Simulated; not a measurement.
# RbH: biaxial against axial strain, part 2 of 2

The task, for RbH: strain the cell in the xy plane and along z independently.

DFT r2SCAN, scalar-relativistic, plane waves, PAW.

## (10) p = 0.080, q = 0.000

Input file input.yaml:

```yaml
crystal:
  lattice:
    - [0.0, 3.25998, 3.0185]
    - [3.25998, 0.0, 3.0185]
    - [3.25998, 3.25998, 0.0]
  atoms:
    - { symbol: Rb, position: [0.0, 0.0, 0.0] }
    - { symbol: H, position: [0.5, 0.5, 0.5] }
basis:
  ecutwfc: 500
kpoints:
  mp_grid: { grid: [8, 8, 8] }
hamiltonian:
  xc: r2scan
scf:
  occupations: { method: gaussian, width: 0.05 }
output:
  forces: true
  stress: true
  eigenvalues: true
```

The log of the run:

```text
Warning: RAYON_NUM_THREADS=1 ignored (pool sized by the plan → 1); use --threads N
Engine: dft, aarch64-unknown-linux-gnu
Pseudopotentials: kind: paw
Pseudopotential: Rb, paw, valence charge 9, recommended cutoff 500 eV (meta_gga), Rb.paw
Pseudopotential: H, paw, valence charge 1, recommended cutoff 500 eV (meta_gga), H.paw
Functional definition: r2SCAN
  parameter k0 = 0.174
  parameter k1 = 0.065
  parameter a1 = 4.9479
  exchange = r2scan_x(k0 = k0, k1 = k1, a1 = a1)
  correlation = r2scan_c
Crystal: 2 atoms, lattice volume = 64.158 Å³
Basis set: ecut = 500 eV, 1623 PW (Γ), exchange–correlation on 144×144×144 points (64 copies of the dense FFT grid, shifted against one another)
Bands: 9, of which v1, the nominal top of the filled ones, is band 5 counted from 1 (4 counted from 0)
Symmetry: 16 space group operations
Space group: I4/mmm (ITA 139), of the structure as read, at distance tolerance 4.0e-5 Å
k-points: 59 of 512
Non-local potential: Rb, projectors of the file, l = 0: 3, l = 1: 2, l = 2: 2
Non-local potential: H, projectors of the file, l = 0: 2, l = 1: 1
PAW form: soft (Blöchl's): semilocal exchange-correlation on the pseudo side does not see the compensation charge
PAW frozen core: Rb, regenerated for the run's functional (the file was generated under x = pbe(κ = 0.804, μ = 0.2195149727645171), c = pbe(β = 0.06672455060314922))
PAW one-centre angular grid: Rb, 302 points (default); XC on 160 Gauss nodes
PAW one-centre angular grid: H, 302 points (default); XC on 160 Gauss nodes
Initial density: superposition of atomic densities (neutral atoms: chi_scale 0, normalization atom), corrected by the library's trained network
Initial wavefunctions: pseudopotential atomic-orbital guess
Functional: x = r2scan, c = r2scan; τ floored in thin density (d = 2e-4 eV/Å³)
SCF iter   1: F=—  HF=-3294.392684 eV  |F-HF|=—  |Δ(HF+E_count)|=         —  Δρ=2.96e-3  dr2=3.53e-3  dr2_τ=8.41e-4  ethr=1.77e-3  ⟨swp⟩=7.6  Hψ=4550  notcnv=0
preconditioner: auto → none  [insulator: Δε(μ)=3.372 eV  Ē_g=14.569 eV  σ=0.050 eV  W_gap=1.00  n_scr=12 (ndim 8)  ℏωp=13.1 eV  f_vac=0.044  D(μ)=0.00/eV (n_scr^D=0)  ε∞_Penn≈1.8]
SCF iter   2: F=—  HF=-3294.393798 eV  |F-HF|=—  |Δ(HF+E_count)|=   1.11e-3  Δρ=1.55e-3  dr2=5.14e-4  dr2_τ=8.43e-5  ethr=3.53e-5  ⟨swp⟩=2.2  Hψ=1534  notcnv=0
SCF iter   3: F=—  HF=-3294.394127 eV  |F-HF|=—  |Δ(HF+E_count)|=   3.29e-4  Δρ=3.49e-4  dr2=2.24e-5  dr2_τ=5.65e-6  ethr=5.14e-6  ⟨swp⟩=2.1  Hψ=610  notcnv=0
SCF iter   4: F=—  HF=-3294.394156 eV  |F-HF|=—  |Δ(HF+E_count)|=   2.92e-5  Δρ=2.81e-5  dr2=3.05e-7  dr2_τ=3.23e-8  ethr=2.24e-7  ⟨swp⟩=2.9  Hψ=819  notcnv=0
iter 5 did not close the SCF: its close was put off for the readings that it lacked (scf_convergence_deferred on its scf_iter line)
SCF iter   5: F=-3294.394156 eV  HF=-3294.394156 eV  |F-HF|=8.40e-9  |Δ(HF+E_count)|=   1.92e-7  Δρ=3.66e-6  dr2=9.09e-9  dr2_τ=3.33e-9  ethr=3.05e-9  ⟨swp⟩=3.0  Hψ=826  notcnv=0
SCF iter   6: F=-3294.394156 eV  HF=-3294.394156 eV  |F-HF|=3.64e-10  |Δ(HF+E_count)|=   1.10e-8  Δρ=1.35e-6  dr2=3.27e-10  dr2_τ=3.18e-10  ethr=9.09e-11  ⟨swp⟩=2.9  Hψ=2038  notcnv=0
SCF 1 converged in 6 iterations: F = -3294.394156 eV  dr2 = 3.27e-10
SCF converged after 6 iterations
Free energy (F): -3294.394156 eV
Harris-Foulkes:  -3294.394156 eV  (|F-HF|=3.64e-10)
Internal energy: -3294.394156 eV  (E = F + TS)
E sigma→0 (E₀):  -3294.394156 eV
Fermi energy:    2.619203 eV
--- Per-component energies (eV) ---
  E_band       = -109.629371
  E_kinetic    = 205.106019
  E_local      = -616.561994  (includes V_loc(G=0)·N_el)
  E_nonlocal   = 173.308444
  E_hartree    = 160.285240
  E_xc         = -133.284141
  E_vxc        = -162.853904  (∫ρ·V_xc dr)
  E_paw        = -2635.176290  (= ΣΔE_a)
  E_vpaw       = -38.002384  (= ΣTr[D̂ρ^β])
  E_aug_tail   = -0.000384  (compensation charges beyond the density's cutoff)
  E_vtau       = 8.804313  (kinetic-family band-sum trace: ∫τ·v_τ [+ j·A + Jᵃ·Aᵃ] dr)
  E_ewald      = -447.924122
  E_core_change = -0.146927  (= ΣΔE_core)
  E_smearing   = -0.000000  (= −TS)
  E_closure    = 0.000000  (closes the sum)
  Σ components = -3294.394156   (vs F -3294.394156, Δ=0.00e0)
--- Forces (eV/Å), atoms counted from 1 ---
  atom   1  Rb    -0.00000000     0.00000000     0.00000000
  atom   2  H      0.00000000     0.00000000    -0.00000000
  max |Σ_I F_I| component: 6.90e-31 eV/Å
--- Stress (GPa, compression-positive) ---
       -1.671489       0.000000       0.000000
        0.000000      -1.671489       0.000000
        0.000000       0.000000      -0.769954
  P = ⅓ Tr σ = -1.3710 GPa (-13.710 kbar)
--- Band table (eV; the first three rows and the last of 59) ---
  k-point 0: bands = ["-26.2090", "-9.6295", "-9.6295", "-9.5681", "-0.5447", "7.3336", "8.1427", "8.1427", "8.4548"]
  k-point 1: bands = ["-26.2061", "-9.6641", "-9.6367", "-9.5827", "-0.3671", "6.9186", "7.8921", "8.1808", "8.4676"]
  k-point 2: bands = ["-26.1992", "-9.7647", "-9.6540", "-9.5975", "0.1006", "5.7714", "7.9213", "7.9309", "8.4488"]
  k-point 58: bands = ["-26.1795", "-9.8262", "-9.7508", "-9.7508", "0.5358", "5.8446", "6.7218", "9.4121", "9.4121"]
```

Run time: 5.6 s. Hardware: 1 thread of an Arm CPU, shared host; peak memory 0.52 GiB.

## (11) p = 0.080, q = 0.080

input.yaml, as its differences from that of step 10:

```diff
@@ -2,4 +2,4 @@
   lattice:
-    - [0.0, 3.25998, 3.0185]
-    - [3.25998, 0.0, 3.0185]
+    - [0.0, 3.25998, 3.25998]
+    - [3.25998, 0.0, 3.25998]
     - [3.25998, 3.25998, 0.0]
```

The log of the run:

```text
Warning: RAYON_NUM_THREADS=1 ignored (pool sized by the plan → 1); use --threads N
[... 10 set-up lines as earlier in the session ...]
Crystal: 2 atoms, lattice volume = 69.291 Å³
Basis set: ecut = 500 eV, 1807 PW (Γ), exchange–correlation on 144×144×144 points (64 copies of the dense FFT grid, shifted against one another)
Bands: 9, of which v1, the nominal top of the filled ones, is band 5 counted from 1 (4 counted from 0)
[... 1 set-up line as earlier in the session ...]
Space group: Fm-3m (ITA 225), of the structure as read, at distance tolerance 4.1e-5 Å
k-points: 29 of 512
[... 9 set-up lines as earlier in the session ...]
SCF iter   1: F=—  HF=-3294.347801 eV  |F-HF|=—  |Δ(HF+E_count)|=         —  Δρ=2.75e-3  dr2=2.98e-3  dr2_τ=7.14e-4  ethr=1.77e-3  ⟨swp⟩=7.5  Hψ=2239  notcnv=0
preconditioner: auto → none  [insulator: Δε(μ)=3.355 eV  Ē_g=14.477 eV  σ=0.050 eV  W_gap=1.00  n_scr=14 (ndim 8)  ℏωp=12.6 eV  f_vac=0.054  D(μ)=0.00/eV (n_scr^D=0)  ε∞_Penn≈1.8]
SCF iter   2: F=—  HF=-3294.348698 eV  |F-HF|=—  |Δ(HF+E_count)|=   8.96e-4  Δρ=1.46e-3  dr2=4.51e-4  dr2_τ=8.13e-5  ethr=2.98e-5  ⟨swp⟩=2.2  Hψ=754  notcnv=0
SCF iter   3: F=—  HF=-3294.349092 eV  |F-HF|=—  |Δ(HF+E_count)|=   3.94e-4  Δρ=3.34e-4  dr2=2.39e-5  dr2_τ=6.09e-6  ethr=4.51e-6  ⟨swp⟩=2.2  Hψ=373  notcnv=0
SCF iter   4: F=—  HF=-3294.349121 eV  |F-HF|=—  |Δ(HF+E_count)|=   2.94e-5  Δρ=2.37e-5  dr2=2.85e-7  dr2_τ=1.41e-8  ethr=2.39e-7  ⟨swp⟩=3.0  Hψ=401  notcnv=0
iter 5 did not close the SCF: its close was put off for the readings that it lacked (scf_convergence_deferred on its scf_iter line)
SCF iter   5: F=-3294.349121 eV  HF=-3294.349121 eV  |F-HF|=2.00e-8  |Δ(HF+E_count)|=   1.36e-7  Δρ=3.60e-6  dr2=6.78e-9  dr2_τ=2.32e-9  ethr=2.85e-9  ⟨swp⟩=3.0  Hψ=399  notcnv=0
SCF iter   6: F=-3294.349121 eV  HF=-3294.349121 eV  |F-HF|=2.44e-10  |Δ(HF+E_count)|=   2.27e-8  Δρ=1.14e-6  dr2=4.91e-10  dr2_τ=8.89e-11  ethr=6.78e-11  ⟨swp⟩=2.9  Hψ=993  notcnv=0
SCF 1 converged in 6 iterations: F = -3294.349121 eV  dr2 = 4.91e-10
SCF converged after 6 iterations
Free energy (F): -3294.349121 eV
Harris-Foulkes:  -3294.349121 eV  (|F-HF|=2.44e-10)
Internal energy: -3294.349121 eV  (E = F + TS)
E sigma→0 (E₀):  -3294.349121 eV
Fermi energy:    2.211811 eV
--- Per-component energies (eV) ---
  E_band       = -114.261335
  E_kinetic    = 204.582678
  E_local      = -633.609953  (includes V_loc(G=0)·N_el)
  E_nonlocal   = 173.210919
  E_hartree    = 166.614159
  E_xc         = -133.024171
  E_vxc        = -162.546925  (∫ρ·V_xc dr)
  E_paw        = -2635.153486  (= ΣΔE_a)
  E_vpaw       = -37.977792  (= ΣTr[D̂ρ^β])
  E_aug_tail   = -0.000362  (compensation charges beyond the density's cutoff)
  E_vtau       = 8.851534  (kinetic-family band-sum trace: ∫τ·v_τ [+ j·A + Jᵃ·Aᵃ] dr)
  E_ewald      = -436.821979
  E_core_change = -0.146927  (= ΣΔE_core)
  E_smearing   = -0.000000  (= −TS)
  E_closure    = -0.000000  (closes the sum)
  Σ components = -3294.349121   (vs F -3294.349121, Δ=0.00e0)
--- Forces (eV/Å), atoms counted from 1 ---
  atom   1  Rb    -0.00000000     0.00000000     0.00000000
  atom   2  H      0.00000000    -0.00000000     0.00000000
  max |Σ_I F_I| component: 8.79e-31 eV/Å
--- Stress (GPa, compression-positive) ---
       -1.848558      -0.000000      -0.000000
       -0.000000      -1.848558       0.000000
       -0.000000      -0.000000      -1.848558
  P = ⅓ Tr σ = -1.8486 GPa (-18.486 kbar)
--- Band table (eV; the first three rows and the last of 29) ---
  k-point 0: bands = ["-26.7075", "-10.1281", "-10.1281", "-10.1281", "-0.8039", "6.7565", "7.7228", "7.7228", "7.7228"]
  k-point 1: bands = ["-26.7056", "-10.1630", "-10.1320", "-10.1320", "-0.6445", "6.3648", "7.3834", "7.7922", "7.7922"]
  k-point 2: bands = ["-26.7008", "-10.2452", "-10.1415", "-10.1415", "-0.2224", "5.2835", "7.3684", "7.6552", "7.6552"]
  k-point 28: bands = ["-26.6897", "-10.2668", "-10.2668", "-10.2117", "0.4084", "5.5710", "5.5710", "6.8149", "10.1582"]
```

Wall time 3.4 s (1 thread of an Arm CPU, shared host); peak memory 0.49 GiB.

## (12) Point p = -0.080, q = -0.040

input.yaml, as its differences from that of step 11:

```diff
@@ -2,5 +2,5 @@
   lattice:
-    - [0.0, 3.25998, 3.25998]
-    - [3.25998, 0.0, 3.25998]
-    - [3.25998, 3.25998, 0.0]
+    - [0.0, 2.77702, 2.89776]
+    - [2.77702, 0.0, 2.89776]
+    - [2.77702, 2.77702, 0.0]
   atoms:
```

The log of the run:

```text
[... 34 lines left out ...]
SCF 1 converged in 6 iterations: F = -3294.363773 eV  dr2 = 1.33e-9
SCF converged after 6 iterations
Free energy (F): -3294.363773 eV
Harris-Foulkes:  -3294.363773 eV  (|F-HF|=2.41e-9)
Internal energy: -3294.363773 eV  (E = F + TS)
E sigma→0 (E₀):  -3294.363773 eV
Fermi energy:    5.068634 eV
--- Per-component energies (eV) ---
  E_band       = -84.380374
  E_kinetic    = 208.099746
  E_local      = -529.164922  (includes V_loc(G=0)·N_el)
  E_nonlocal   = 173.826090
  E_hartree    = 128.467146
  E_xc         = -134.671143
  E_vxc        = -164.540354  (∫ρ·V_xc dr)
  E_paw        = -2635.299303  (= ΣΔE_a)
  E_vpaw       = -38.131316  (= ΣTr[D̂ρ^β])
  E_aug_tail   = -0.000414  (compensation charges beyond the density's cutoff)
  E_vtau       = 8.596649  (kinetic-family band-sum trace: ∫τ·v_τ [+ j·A + Jᵃ·Aᵃ] dr)
  E_ewald      = -505.474044
  E_core_change = -0.146927  (= ΣΔE_core)
  E_smearing   = -0.000000  (= −TS)
  E_closure    = -0.000000  (closes the sum)
  Σ components = -3294.363773   (vs F -3294.363773, Δ=0.00e0)
--- Forces (eV/Å), atoms counted from 1 ---
  atom   1  Rb    -0.00000000     0.00000000     0.00000000
  atom   2  H      0.00000000     0.00000000     0.00000000
  max |Σ_I F_I| component: 6.90e-31 eV/Å
--- Stress (GPa, compression-positive) ---
        4.084584       0.000000       0.000000
        0.000000       4.084584       0.000000
        0.000000       0.000000       2.065685
  P = ⅓ Tr σ = 3.4116 GPa (34.116 kbar)
--- Band table (eV; the first three rows and the last of 59) ---
  k-point 0: bands = ["-23.5963", "-6.8014", "-6.7539", "-6.7539", "1.2013", "10.8442", "11.0887", "11.0887", "11.5415"]
  k-point 1: bands = ["-23.5831", "-6.9217", "-6.8013", "-6.7646", "1.4955", "10.1730", "11.0023", "11.2325", "11.3736"]
  k-point 2: bands = ["-23.5511", "-7.2543", "-6.8456", "-6.7901", "2.2279", "8.5787", "10.7869", "11.1583", "11.5380"]
  k-point 58: bands = ["-23.4870", "-7.5535", "-7.0034", "-7.0034", "2.2148", "8.2668", "9.7445", "14.2993", "14.2993"]
```

It took 3.3 s on 1 thread of an Arm CPU, shared host; peak memory 0.4 GiB.

## (13) All points together

Energy above the undisturbed cell in meV/atom; points alike by symmetry are filled in, and a dash was not computed:

```
 p \ q  -0.080  -0.040  0.000  0.040  0.080
-0.080    64.3    45.9   38.7      –   43.6
-0.040       –       –      –      –      –
 0.000    16.9       –    0.0      –   13.2
 0.040       –       –      –      –      –
 0.080    37.5       –   30.7      –   53.2
```

Pressure in GPa:

```
 p \ q  -0.080  -0.040  0.000  0.040  0.080
-0.080     4.4     3.4    2.7      –    1.8
-0.040       –       –      –      –      –
 0.000     1.2       –   -0.2      –   -0.8
 0.040       –       –      –      –      –
 0.080    -0.3       –   -1.4      –   -1.8
```

Gap on the mesh in eV:

| p \ q | -0.080 | -0.040 | 0.000 | 0.040 | 0.080 |
| --- | --- | --- | --- | --- | --- |
| -0.080 | 3.10 | 3.15 | 3.18 | – | 3.19 |
| -0.040 | – | – | – | – | – |
| 0.000 | 3.25 | – | 3.33 | – | 3.34 |
| 0.040 | – | – | – | – | – |
| 0.080 | 3.28 | – | 3.34 | – | 3.33 |

## (14) What came out

What follows sums up all 2 parts.

| quantity | value |
| --- | --- |
| highest point | 64.3 meV/atom at (p, q) = (-0.080, -0.080) |
| lowest point away from the origin | 13.2 meV/atom at (0.000, 0.080) |

No computed point lies below the origin. At |p| = |q| = 0.080, points where p and q have the same sign cost 58.7 meV/atom on average, those of opposite sign 40.5: stretching in the plane is cheaper with a contraction along z. The gap on the mesh runs from 3.10 to 3.34 eV over the map.
